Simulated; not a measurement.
# C (P6_3/mmc): an equation of state far from equilibrium, part 2 of 4

How does C (P6_3/mmc) respond to strong compression and slight expansion? Whether the element takes this structure at low temperature is a separate question.

DFT PBE, scalar-relativistic, plane waves, PAW.

### Step 3. Volume × 1.04

A COD entry behind a cell of this session may itself be a prediction, so a difference from it is no test against experiment.

input.yaml

```yaml
crystal:
  lattice:
    - [2.5446148187, 0.0, 0.0]
    - [-1.2723074093, 2.2037010758, 0.0]
    - [0.0, 0.0, 4.2353644086]
  atoms:
    - { symbol: C, position: [0.3333333333, 0.6666666667, 0.0627314284] }
    - { symbol: C, position: [0.6666666667, 0.3333333333, 0.5627314284] }
    - { symbol: C, position: [0.3333333333, 0.6666666667, 0.4372685716] }
    - { symbol: C, position: [0.6666666667, 0.3333333333, 0.9372685716] }
basis:
  ecutwfc: 420
  ecutrho_ratio: 4
kpoints:
  mp_grid: { grid: [18, 18, 10] }
hamiltonian:
  xc: pbe
scf:
  occupations: { method: gaussian, width: 0.05 }
output:
  forces: true
  stress: true
  eigenvalues: true
relax:
  f_tol: 0.01
  max_steps: 40
  cell: { stress_tol: 0.1, fix: [volume] }
```

On the command line:

```
$ dft run input.yaml --threads 1 --pin off --max-ram 2560MiB --backend cpu --events-out ev --progress --plain --runs-dir out
```

The program printed:

```text
Warning: RAYON_NUM_THREADS=1 ignored (pool sized by the plan → 1); use --threads N
Engine: dft, x86_64-unknown-linux-gnu
Pseudopotentials: kind: paw
Pseudopotential: C, paw, valence charge 4, recommended cutoff 420 eV (normal), C.paw
Functional definition: PBE
  parameter kappa = 0.804
  parameter beta = 0.06672455060314922
  exchange = pbe_x(kappa = kappa, mu = beta*pi^2/3)
  correlation = pbe_c(beta = beta)
Crystal: 4 atoms, lattice volume = 23.750 Å³
Basis set: ecut = 420 eV, 465 PW (Γ), exchange–correlation on 36×36×60 points (8 copies of the dense FFT grid, shifted against one another)
Bands: 12, of which v1, the nominal top of the filled ones, is band 8 counted from 1 (7 counted from 0)
Symmetry: 24 space group operations
Space group: P63/mmc (ITA 194), of the structure as read, at distance tolerance 2.9e-5 Å
k-points: 222 of 3240
Non-local potential: C, projectors of the file, l = 0: 2, l = 1: 2, l = 2: 1
PAW form: soft (Blöchl's): semilocal exchange-correlation on the pseudo side does not see the compensation charge
PAW one-centre angular grid: C, 110 points (default); XC on 64 Gauss nodes
Initial density: superposition of atomic densities (neutral atoms: chi_scale 0, normalization atom), corrected by the library's trained network
Initial wavefunctions: pseudopotential atomic-orbital guess
Functional: x = pbe(κ = 0.804, μ = 0.2195149727645171), c = pbe(β = 0.06672455060314922)
SCF iter   1: F=—  HF=-1003.086973 eV  |F-HF|=—  |Δ(HF+E_count)|=         —  Δρ=2.87e-3  dr2=8.27e-4  ethr=1.77e-3  ⟨swp⟩=5.6  Hψ=15337  notcnv=0
preconditioner: auto → none  [insulator: Δε(μ)=3.489 eV  Ē_g=16.421 eV  σ=0.050 eV  W_gap=1.00  n_scr=2 (ndim 8)  ℏωp=30.5 eV  f_vac=0.000  D(μ)=0.00/eV (n_scr^D=0)  ε∞_Penn≈4.4]
SCF iter   2: F=—  HF=-1003.086824 eV  |F-HF|=—  |Δ(HF+E_count)|=   1.50e-4  Δρ=1.34e-3  dr2=1.46e-4  ethr=5.17e-6  ⟨swp⟩=2.0  Hψ=5449  notcnv=0
SCF iter   3: F=—  HF=-1003.086919 eV  |F-HF|=—  |Δ(HF+E_count)|=   9.55e-5  Δρ=1.70e-4  dr2=1.87e-6  ethr=9.10e-7  ⟨swp⟩=2.4  Hψ=4436  notcnv=0
SCF iter   4: F=—  HF=-1003.086924 eV  |F-HF|=—  |Δ(HF+E_count)|=   5.06e-6  Δρ=1.53e-5  dr2=4.69e-8  ethr=1.17e-8  ⟨swp⟩=2.3  Hψ=4331  notcnv=0
iter 5 did not close the SCF: its close was put off for the readings that it lacked (scf_convergence_deferred on its scf_iter line)
SCF iter   5: F=-1003.086924 eV  HF=-1003.086924 eV  |F-HF|=9.24e-10  |Δ(HF+E_count)|=   3.16e-9  Δρ=3.26e-6  dr2=1.73e-9  ethr=2.93e-10  ⟨swp⟩=2.8  Hψ=4663  notcnv=0
SCF iter   6: F=-1003.086924 eV  HF=-1003.086924 eV  |F-HF|=4.55e-13  |Δ(HF+E_count)|=   1.19e-9  Δρ=3.37e-7  dr2=1.52e-11  ethr=1.08e-11  ⟨swp⟩=1.4  Hψ=8026  notcnv=0
SCF 1 converged in 6 iterations: F = -1003.086924 eV  dr2 = 1.52e-11
relax step   1: F+E_penalty+E_count = -1003.08692421 eV  Δ(F+E_penalty+E_count) = +0.000e0 eV  max|allowed force component| = 4.490e-2 eV/Å  Δτ_max = 0.0000 Å  P = -15.817 GPa  Ω = 23.750 Å³  fix = [volume]  reactions: volume -15.817 GPa  (6 SCF iters, dr2 threshold 1.00e-7 eV, accepted)
Initial density: handed on by an earlier stage of this run
Initial wavefunctions: those handed on with the density
iter 1 solved again at ethr=6.42e-9 eV; its pass at ethr=3.10e-3 eV (dr2=1.03e-6 eV) is discarded
SCF iter   1: F=—  HF=-1003.086954 eV  |F-HF|=—  |Δ(HF+E_count)|=         —  Δρ=1.55e-4  dr2=1.16e-6  ethr=6.42e-9  ⟨swp⟩=2.6  Hψ=20975  notcnv=0
preconditioner: auto → none  [insulator: Δε(μ)=3.510 eV  Ē_g=16.420 eV  σ=0.050 eV  W_gap=1.00  n_scr=2 (ndim 8)  ℏωp=30.5 eV  f_vac=0.000  D(μ)=0.00/eV (n_scr^D=0)  ε∞_Penn≈4.4]
SCF iter   2: F=—  HF=-1003.086955 eV  |F-HF|=—  |Δ(HF+E_count)|=   1.19e-6  Δρ=7.67e-5  dr2=2.59e-7  ethr=6.42e-9  ⟨swp⟩=1.8  Hψ=3959  notcnv=0
SCF iter   3: F=-1003.086955 eV  HF=-1003.086955 eV  |F-HF|=7.77e-10  |Δ(HF+E_count)|=   1.66e-7  Δρ=3.61e-6  dr2=8.10e-10  ethr=7.87e-10  ⟨swp⟩=4.3  Hψ=9027  notcnv=0
SCF 2 converged in 3 iterations: F = -1003.086955 eV  dr2 = 8.10e-10
relax step   2: F+E_penalty+E_count = -1003.08695496 eV  Δ(F+E_penalty+E_count) = -3.075e-5 eV  max|allowed force component| = 1.857e-3 eV/Å  Δτ_max = 0.0006 Å  P = -15.794 GPa  Ω = 23.750 Å³  energy of the carried Pulay correction = +2.542e-15 eV  fix = [volume]  reactions: volume -15.794 GPa  (3 SCF iters, dr2 threshold 1.26e-7 eV, accepted)
iter 1 solved again at ethr=2.05e-9 eV; its pass at ethr=3.10e-3 eV (dr2=3.29e-7 eV) is discarded
SCF iter   1: F=—  HF=-1003.086977 eV  |F-HF|=—  |Δ(HF+E_count)|=         —  Δρ=7.42e-5  dr2=4.41e-7  ethr=2.05e-9  ⟨swp⟩=2.2  Hψ=20700  notcnv=0
preconditioner: auto → none  [insulator: Δε(μ)=3.504 eV  Ē_g=16.420 eV  σ=0.050 eV  W_gap=1.00  n_scr=2 (ndim 8)  ℏωp=30.5 eV  f_vac=0.000  D(μ)=0.00/eV (n_scr^D=0)  ε∞_Penn≈4.4]
SCF iter   2: F=-1003.086979 eV  HF=-1003.086979 eV  |F-HF|=2.86e-9  |Δ(HF+E_count)|=   1.12e-6  Δρ=3.43e-5  dr2=7.42e-8  ethr=2.05e-9  ⟨swp⟩=2.3  Hψ=9945  notcnv=0
SCF 3 converged in 2 iterations: F = -1003.086979 eV  dr2 = 7.42e-8
relax step   3: F+E_penalty+E_count = -1003.08697853 eV  Δ(F+E_penalty+E_count) = -2.357e-5 eV  max|allowed force component| = 1.267e-2 eV/Å  Δτ_max = 0.0002 Å  P = -15.800 GPa  Ω = 23.750 Å³  energy of the carried Pulay correction = +1.525e-16 eV  fix = [volume]  reactions: volume -15.800 GPa  (2 SCF iters, dr2 threshold 4.00e-7 eV, accepted)
iter 1 solved again at ethr=1.50e-8 eV; its pass at ethr=3.10e-3 eV (dr2=2.40e-6 eV) is discarded
SCF iter   1: F=—  HF=-1003.086988 eV  |F-HF|=—  |Δ(HF+E_count)|=         —  Δρ=1.53e-4  dr2=2.65e-6  ethr=1.50e-8  ⟨swp⟩=2.3  Hψ=19820  notcnv=0
preconditioner: auto → none  [insulator: Δε(μ)=3.513 eV  Ē_g=16.420 eV  σ=0.050 eV  W_gap=1.00  n_scr=2 (ndim 8)  ℏωp=30.5 eV  f_vac=0.000  D(μ)=0.00/eV (n_scr^D=0)  ε∞_Penn≈4.4]
SCF iter   2: F=—  HF=-1003.086988 eV  |F-HF|=—  |Δ(HF+E_count)|=   4.65e-7  Δρ=6.55e-5  dr2=3.86e-7  ethr=1.50e-8  ⟨swp⟩=2.2  Hψ=4338  notcnv=0
SCF iter   3: F=-1003.086988 eV  HF=-1003.086988 eV  |F-HF|=2.08e-9  |Δ(HF+E_count)|=   4.50e-8  Δρ=7.91e-6  dr2=4.21e-9  ethr=7.79e-10  ⟨swp⟩=4.4  Hψ=8975  notcnv=0
SCF 4 converged in 3 iterations: F = -1003.086988 eV  dr2 = 4.21e-9
relax step   4: F+E_penalty+E_count = -1003.08698844 eV  Δ(F+E_penalty+E_count) = -9.914e-6 eV  max|allowed force component| = 5.417e-4 eV/Å  Δτ_max = 0.0002 Å  P = -15.795 GPa  Ω = 23.750 Å³  energy of the carried Pulay correction = -2.542e-17 eV  fix = [volume]  reactions: volume -15.795 GPa  (3 SCF iters, dr2 threshold 1.25e-7 eV, accepted)
Initial wavefunctions: pseudopotential atomic-orbital guess (no wavefunctions were taken with the density)
iter 1 solved again at ethr=1.29e-8 eV; its pass at ethr=3.10e-3 eV (dr2=2.07e-6 eV) is discarded
SCF iter   1: F=—  HF=-1003.086980 eV  |F-HF|=—  |Δ(HF+E_count)|=         —  Δρ=7.87e-6  dr2=4.13e-9  ethr=1.29e-8  ⟨swp⟩=3.5  Hψ=22995  notcnv=0
preconditioner: auto → none  [insulator: Δε(μ)=3.512 eV  Ē_g=16.420 eV  σ=0.050 eV  W_gap=1.00  n_scr=2 (ndim 8)  ℏωp=30.5 eV  f_vac=0.000  D(μ)=0.00/eV (n_scr^D=0)  ε∞_Penn≈4.4]
SCF iter   2: F=—  HF=-1003.086982 eV  |F-HF|=—  |Δ(HF+E_count)|=   1.21e-6  Δρ=3.86e-6  dr2=9.59e-10  ethr=2.58e-11  ⟨swp⟩=2.8  Hψ=4727  notcnv=0
SCF iter   3: F=-1003.086982 eV  HF=-1003.086982 eV  |F-HF|=4.37e-11  |Δ(HF+E_count)|=  8.87e-10  Δρ=4.46e-7  dr2=1.25e-11  ethr=1.00e-12  ⟨swp⟩=3.4  Hψ=11424  notcnv=0
SCF 5 converged in 3 iterations: F = -1003.086982 eV  dr2 = 1.25e-11
relax step   5: F+E_penalty+E_count = -1003.08698158 eV  Δ(F+E_penalty+E_count) = +6.861e-6 eV  max|allowed force component| = 5.384e-4 eV/Å  Δτ_max = 0.0000 Å  P = -15.795 GPa  Ω = 23.750 Å³  fix = [volume]  reactions: volume -15.795 GPa  stress off target by 1.51e-2 GPa on what of the cell is left free  SCF on the basis re-selected at this cell (its energy is not comparable with the rows above)  (3 SCF iters)
basis re-selected at this cell: Δ(F+E_penalty+E_count) = +6.861e-6 eV, ΔP = -0.000 GPa vs the last step (what re-selecting the basis moved, of the pressure what is left beyond the Pulay correction that the steps carried, after the strain that the cell walked since its last selection, with what the two solves' SCF thresholds leave and, on support functions, any second-order correction that the steps lacked; it is no measure of the basis error at this ecutwfc). This SCF's stress stands 1.51e-2 GPa from its target on what of the cell is left free (relax.cell.stress_tol is 1.00e-1 GPa) and its largest allowed force component is 5.38e-4 eV/Å (relax.f_tol is 1.00e-2 eV/Å): within both
SCF converged after 3 iterations
Free energy (F): -1003.086982 eV
Harris-Foulkes:  -1003.086982 eV  (|F-HF|=4.37e-11)
Internal energy: -1003.086982 eV  (E = F + TS)
E sigma→0 (E₀):  -1003.086982 eV
Fermi energy:    14.510566 eV
--- Per-component energies (eV) ---
  E_band       = 60.870975
  E_kinetic    = 362.961645
  E_local      = -253.327672  (includes V_loc(G=0)·N_el)
  E_nonlocal   = 105.655942
  E_hartree    = 55.700674
  E_xc         = -193.285636
  E_vxc        = -239.843016  (∫ρ·V_xc dr)
  E_paw        = -396.341115  (= ΣΔE_a)
  E_vpaw       = -25.977335  (= ΣTr[D̂ρ^β])
  E_aug_tail   = 0.000038  (compensation charges beyond the density's cutoff)
  E_ewald      = -684.450858
  E_smearing   = -0.000000  (= −TS)
  E_closure    = 0.000000  (closes the sum)
  Σ components = -1003.086982   (vs F -1003.086982, Δ=0.00e0)
--- Forces (eV/Å), atoms counted from 1 ---
  atom   1  C     -0.00000000    -0.00000000     0.00053839
  atom   2  C     -0.00000000     0.00000000     0.00053839
  atom   3  C     -0.00000000    -0.00000000    -0.00053839
  atom   4  C      0.00000000     0.00000000    -0.00053839
  max |Σ_I F_I| component: 9.25e-18 eV/Å
--- Stress (GPa, compression-positive) ---
      -15.802846      -0.000000      -0.000000
       -0.000000     -15.802846       0.000000
       -0.000000       0.000000     -15.780161
  P = ⅓ Tr σ = -15.7953 GPa (-157.953 kbar)
--- Band table (eV; the first three rows and the last of 222) ---
  k-point 0: bands = ["-8.3908", "-3.0678", "-0.3859", "9.8180", "9.8180", "12.3489", "12.7546", "12.7546", "17.6794", "17.6794", "17.9905", "20.3298"]
  k-point 1: bands = ["-8.3253", "-3.5244", "0.1823", "9.8687", "9.8687", "11.8876", "12.6388", "12.6388", "17.8058", "17.8058", "18.2540", "20.3265"]
  k-point 2: bands = ["-8.1291", "-4.3871", "1.3778", "10.0201", "10.0201", "10.7425", "12.3310", "12.3310", "18.1526", "18.1526", "18.8222", "20.3153"]
  k-point 221: bands = ["-0.5424", "-0.5424", "0.6383", "0.6383", "3.6941", "3.6941", "8.6679", "8.6679", "19.8682", "19.8682", "21.7429", "21.7429"]
--- Relaxed structure (4 steps of the walk, 4 accepted, 1 SCFs on fresh bases) ---
  F+E_penalty+E_count = -1003.08698158 eV   max|allowed force component| = 5.384e-4 eV/Å   (the final SCF, on the basis selected at the relaxed cell)
  cell:  # Å, volume = 23.7501 Å³
    - [2.544781941805027, -2.8869393403480697e-11, 7.103888284176156e-35]
    - [-1.2723909708775119, 2.2038458087094805, -7.243232773839077e-35]
    - [1.1824011783800477e-34, -7.094407070280285e-35, 4.23480812981175]
  atoms:
    - { symbol: C, position: [0.33333333333333337, 0.6666666666666667, 0.06256807743912787] }
    - { symbol: C, position: [0.6666666666666666, 0.33333333333333337, 0.562568077439128] }
    - { symbol: C, position: [0.33333333333333337, 0.6666666666666667, 0.4374319225608722] }
    - { symbol: C, position: [0.6666666666666666, 0.33333333333333337, 0.9374319225608723] }
```

It took 12 s on 1 thread of Intel Xeon Platinum 8488C (Sapphire Rapids), shared host; peak memory 0.49 GiB.

Relaxation path:

```
step  energy from step 1 (meV/atom)  largest force component (eV/Å)  pressure (GPa)  volume (Å³/atom)
   1                            0.0                           0.045          -15.82             5.938
   2                            0.0                           0.002          -15.79             5.938
   3                            0.0                           0.013          -15.80             5.938
   4                            0.0                           0.001          -15.80             5.938
   5                            0.0                           0.001          -15.80             5.938
```

Step 1 is the start. Step 5 repeats the geometry before it on a plane-wave basis chosen anew for the final cell, which leaves the energy as it was.

Result: volume 5.938 Å³/atom, pressure -15.80 GPa, gap on the mesh 3.51 eV.

### Step 4. Volume × 0.92

input.yaml

```yaml
crystal:
  lattice:
    - [2.4425415634, 0.0, 0.0]
    - [-1.2212707817, 2.1153030437, 0.0]
    - [0.0, 0.0, 4.0663564879]
  atoms:
    - { symbol: C, position: [0.3333333333, 0.6666666667, 0.0628950375] }
    - { symbol: C, position: [0.6666666667, 0.3333333333, 0.5628950375] }
    - { symbol: C, position: [0.3333333333, 0.6666666667, 0.4371049625] }
    - { symbol: C, position: [0.6666666667, 0.3333333333, 0.9371049625] }
basis:
  ecutwfc: 420
  ecutrho_ratio: 4
kpoints:
  mp_grid: { grid: [18, 18, 10] }
hamiltonian:
  xc: pbe
scf:
  occupations: { method: gaussian, width: 0.05 }
output:
  forces: true
  stress: true
  eigenvalues: true
relax:
  f_tol: 0.01
  max_steps: 40
  cell: { stress_tol: 0.1, fix: [volume] }
```

On the command line:

```
$ dft run input.yaml --threads 1 --pin off --max-ram 2560MiB --backend cpu --events-out ev --progress --plain --runs-dir out
```

The program printed:

```text
Warning: RAYON_NUM_THREADS=1 ignored (pool sized by the plan → 1); use --threads N
[... 8 set-up lines as earlier in the session ...]
Crystal: 4 atoms, lattice volume = 21.010 Å³
Basis set: ecut = 420 eV, 391 PW (Γ), exchange–correlation on 36×36×60 points (8 copies of the dense FFT grid, shifted against one another)
Bands: 12, of which v1, the nominal top of the filled ones, is band 8 counted from 1 (7 counted from 0)
[... 2 set-up lines as earlier in the session ...]
k-points: 222 of 3240
[... 6 set-up lines as earlier in the session ...]
SCF iter   1: F=—  HF=-1002.910216 eV  |F-HF|=—  |Δ(HF+E_count)|=         —  Δρ=7.25e-3  dr2=5.85e-3  ethr=1.77e-3  ⟨swp⟩=5.7  Hψ=15851  notcnv=0
preconditioner: auto → none  [insulator: Δε(μ)=3.027 eV  Ē_g=17.834 eV  σ=0.050 eV  W_gap=1.00  n_scr=2 (ndim 8)  ℏωp=32.4 eV  f_vac=0.000  D(μ)=0.00/eV (n_scr^D=0)  ε∞_Penn≈4.3]
SCF iter   2: F=—  HF=-1002.908364 eV  |F-HF|=—  |Δ(HF+E_count)|=   1.85e-3  Δρ=2.93e-3  dr2=7.75e-4  ethr=3.66e-5  ⟨swp⟩=1.8  Hψ=5414  notcnv=0
SCF iter   3: F=—  HF=-1002.908273 eV  |F-HF|=—  |Δ(HF+E_count)|=   9.16e-5  Δρ=3.79e-4  dr2=6.45e-6  ethr=4.84e-6  ⟨swp⟩=2.7  Hψ=4515  notcnv=0
SCF iter   4: F=—  HF=-1002.908280 eV  |F-HF|=—  |Δ(HF+E_count)|=   7.24e-6  Δρ=3.12e-5  dr2=1.59e-7  ethr=4.03e-8  ⟨swp⟩=2.3  Hψ=4409  notcnv=0
iter 5 did not close the SCF: its close was put off for the readings that it lacked (scf_convergence_deferred on its scf_iter line)
SCF iter   5: F=-1002.908280 eV  HF=-1002.908280 eV  |F-HF|=1.16e-9  |Δ(HF+E_count)|=   5.55e-8  Δρ=7.60e-6  dr2=9.04e-9  ethr=9.97e-10  ⟨swp⟩=2.2  Hψ=4451  notcnv=0
SCF iter   6: F=-1002.908280 eV  HF=-1002.908280 eV  |F-HF|=4.32e-11  |Δ(HF+E_count)|=  1.78e-10  Δρ=5.62e-7  dr2=2.28e-11  ethr=5.65e-11  ⟨swp⟩=1.5  Hψ=8834  notcnv=0
SCF 1 converged in 6 iterations: F = -1002.908280 eV  dr2 = 2.28e-11
relax step   1: F+E_penalty+E_count = -1002.90827976 eV  Δ(F+E_penalty+E_count) = +0.000e0 eV  max|allowed force component| = 5.158e-2 eV/Å  Δτ_max = 0.0000 Å  P = +42.142 GPa  Ω = 21.010 Å³  fix = [volume]  reactions: volume +42.142 GPa  (6 SCF iters, dr2 threshold 1.00e-7 eV, accepted)
[... 7 lines left out ...]
relax step   2: F+E_penalty+E_count = -1002.90834124 eV  Δ(F+E_penalty+E_count) = -6.148e-5 eV  max|allowed force component| = 1.407e-2 eV/Å  Δτ_max = 0.0005 Å  P = +42.116 GPa  Ω = 21.010 Å³  energy of the carried Pulay correction = +1.188e-15 eV  fix = [volume]  reactions: volume +42.116 GPa  (2 SCF iters, dr2 threshold 2.88e-7 eV, accepted)
[... 12 lines left out ...]
relax step   4: F+E_penalty+E_count = -1002.90835632 eV  Δ(F+E_penalty+E_count) = -4.058e-6 eV  max|allowed force component| = 2.892e-4 eV/Å  Δτ_max = 0.0001 Å  P = +42.114 GPa  Ω = 21.010 Å³  energy of the carried Pulay correction = +9.138e-17 eV  fix = [volume]  reactions: volume +42.114 GPa  (3 SCF iters, dr2 threshold 8.88e-8 eV, accepted)
[... 7 lines left out ...]
relax step   5: F+E_penalty+E_count = -1002.90836453 eV  Δ(F+E_penalty+E_count) = -8.205e-6 eV  max|allowed force component| = 2.244e-4 eV/Å  Δτ_max = 0.0000 Å  P = +42.114 GPa  Ω = 21.010 Å³  fix = [volume]  reactions: volume +42.114 GPa  stress off target by 6.55e-2 GPa on what of the cell is left free  SCF on the basis re-selected at this cell (its energy is not comparable with the rows above)  (3 SCF iters)
[... 1 line left out ...]
SCF converged after 3 iterations
Free energy (F): -1002.908365 eV
Harris-Foulkes:  -1002.908365 eV  (|F-HF|=4.97e-11)
Internal energy: -1002.908365 eV  (E = F + TS)
E sigma→0 (E₀):  -1002.908365 eV
Fermi energy:    16.593033 eV
--- Per-component energies (eV) ---
  E_band       = 84.512378
  E_kinetic    = 380.082834
  E_local      = -235.465329  (includes V_loc(G=0)·N_el)
  E_nonlocal   = 108.788369
  E_hartree    = 52.306016
  E_xc         = -197.738933
  E_vxc        = -245.690020  (∫ρ·V_xc dr)
  E_paw        = -397.836334  (= ΣΔE_a)
  E_vpaw       = -27.815588  (= ΣTr[D̂ρ^β])
  E_aug_tail   = 0.000031  (compensation charges beyond the density's cutoff)
  E_ewald      = -713.045018
  E_smearing   = -0.000000  (= −TS)
  E_closure    = -0.000000  (closes the sum)
  Σ components = -1002.908365   (vs F -1002.908365, Δ=0.00e0)
--- Forces (eV/Å), atoms counted from 1 ---
  atom   1  C      0.00000000    -0.00000000     0.00022440
  atom   2  C      0.00000000     0.00000000     0.00022440
  atom   3  C     -0.00000000    -0.00000000    -0.00022440
  atom   4  C     -0.00000000     0.00000000    -0.00022440
  max |Σ_I F_I| component: 2.78e-17 eV/Å
--- Stress (GPa, compression-positive) ---
       42.080748       0.000000       0.000000
        0.000000      42.080748       0.000000
        0.000000       0.000000      42.179064
  P = ⅓ Tr σ = 42.1135 GPa (421.135 kbar)
--- Band table (eV; the first three rows and the last of 222) ---
  k-point 0: bands = ["-7.8170", "-1.8001", "0.4300", "11.7517", "11.7517", "14.4829", "15.0921", "15.0921", "20.1706", "20.1706", "20.6428", "24.1686"]
  k-point 1: bands = ["-7.7459", "-2.3978", "1.1488", "11.8089", "11.8089", "13.9840", "14.9565", "14.9565", "20.3155", "20.3155", "20.9403", "24.1418"]
  k-point 2: bands = ["-7.5329", "-3.4117", "2.5237", "11.9785", "11.9785", "12.7448", "14.5988", "14.5988", "20.7083", "20.7083", "21.5981", "24.0584"]
  k-point 221: bands = ["0.9795", "0.9795", "1.9192", "1.9192", "4.7558", "4.7558", "10.4162", "10.4162", "23.0553", "23.0553", "24.3054", "24.3054"]
--- Relaxed structure (4 steps of the walk, 4 accepted, 1 SCFs on fresh bases) ---
  F+E_penalty+E_count = -1002.90836453 eV   max|allowed force component| = 2.244e-4 eV/Å   (the final SCF, on the basis selected at the relaxed cell)
  cell:  # Å, volume = 21.0097 Å³
    - [2.442192004527527, 0.0, 0.0]
    - [-1.2210960022637636, 2.1150003168400793, 0.0]
    - [0.0, 0.0, 4.067520632819429]
  atoms:
    - { symbol: C, position: [0.33333333333333326, 0.6666666666666665, 0.06305307119814245] }
    - { symbol: C, position: [0.6666666666666666, 0.33333333333333326, 0.5630530711981426] }
    - { symbol: C, position: [0.33333333333333326, 0.6666666666666665, 0.43694692880185754] }
    - { symbol: C, position: [0.6666666666666666, 0.33333333333333326, 0.9369469288018575] }
```

It took 11 s on 1 thread of Intel Xeon Platinum 8488C (Sapphire Rapids), shared host; peak memory 0.47 GiB.

Step by step:

```
step  energy from step 1 (meV/atom)  largest force component (eV/Å)  pressure (GPa)  volume (Å³/atom)
   1                            0.0                           0.052           42.14             5.252
   2                            0.0                           0.014           42.12             5.252
   3                            0.0                           0.010           42.12             5.252
   4                            0.0                           0.000           42.11             5.252
   5                            0.0                           0.000           42.11             5.252
```

Step 1 is the start. Step 5 repeats the geometry before it on a plane-wave basis chosen anew for the final cell, which leaves the energy as it was. The run keeps the 24 symmetry operations that it found, so it can't reach a distortion that breaks them.

This gives: volume 5.252 Å³/atom, pressure 42.11 GPa, gap on the mesh 3.00 eV.

[end of part 2 of 4]
